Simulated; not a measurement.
# TaRu: the cost of one run

Program: an electronic-structure code. Level of theory: DFT LDA, scalar-relativistic, plane waves, PAW. These are calculated values, not measurements.

### 1 The structure to begin with

Symmetry: Pm-3m, No. 221, cubic system. The conventional cell has a = 3.187 Å, b = 3.187 Å, c = 3.187 Å, α = 90.00°, β = 90.00°, γ = 90.00°. Around Ta (site symmetry m-3m) lie 8 Ru at 2.76 Å. Around Ru (site symmetry m-3m) lie 8 Ta at 2.76 Å.

Structure file:

```
Ta Ru
1.0
     3.18700    0.00000    0.00000
     0.00000    3.18700    0.00000
     0.00000    0.00000    3.18700
Ta Ru
1 1
Direct
  0.50000 0.50000 0.50000
  0.00000 0.00000 0.00000
```

The structure comes from the Crystallography Open Database.

(A quick probe on a coarse mesh, which set the mesh and smearing, is not shown.)

### 3 A loose first relaxation

The input, input.yaml:

```yaml
crystal:
  lattice:
    - [3.187, 0.0, 0.0]
    - [0.0, 3.187, 0.0]
    - [0.0, 0.0, 3.187]
  atoms:
    - { symbol: Ta, position: [0.5, 0.5, 0.5] }
    - { symbol: Ru, position: [0.0, 0.0, 0.0] }
basis:
  ecutwfc: 420
kpoints:
  mp_grid: { grid: [6, 6, 6] }
hamiltonian:
  xc: lda
scf:
  occupations: { method: gaussian, width: 0.1 }
output:
  forces: true
  stress: true
  eigenvalues: true
relax:
  adjacent_minimum: "off"
  f_tol: 0.05
  max_steps: 80
  cell: { stress_tol: 0.5 }
```

Command:

```bash
$ dft run input.yaml --threads 1 --pin off --max-ram 2560MiB --backend cpu --events-out ev --progress --plain --runs-dir out
```

Q: Estimate wall time and peak memory on 1 thread of an x86-64 CPU, shared host.

About 6.2 s, with a peak of 0.42 GiB.
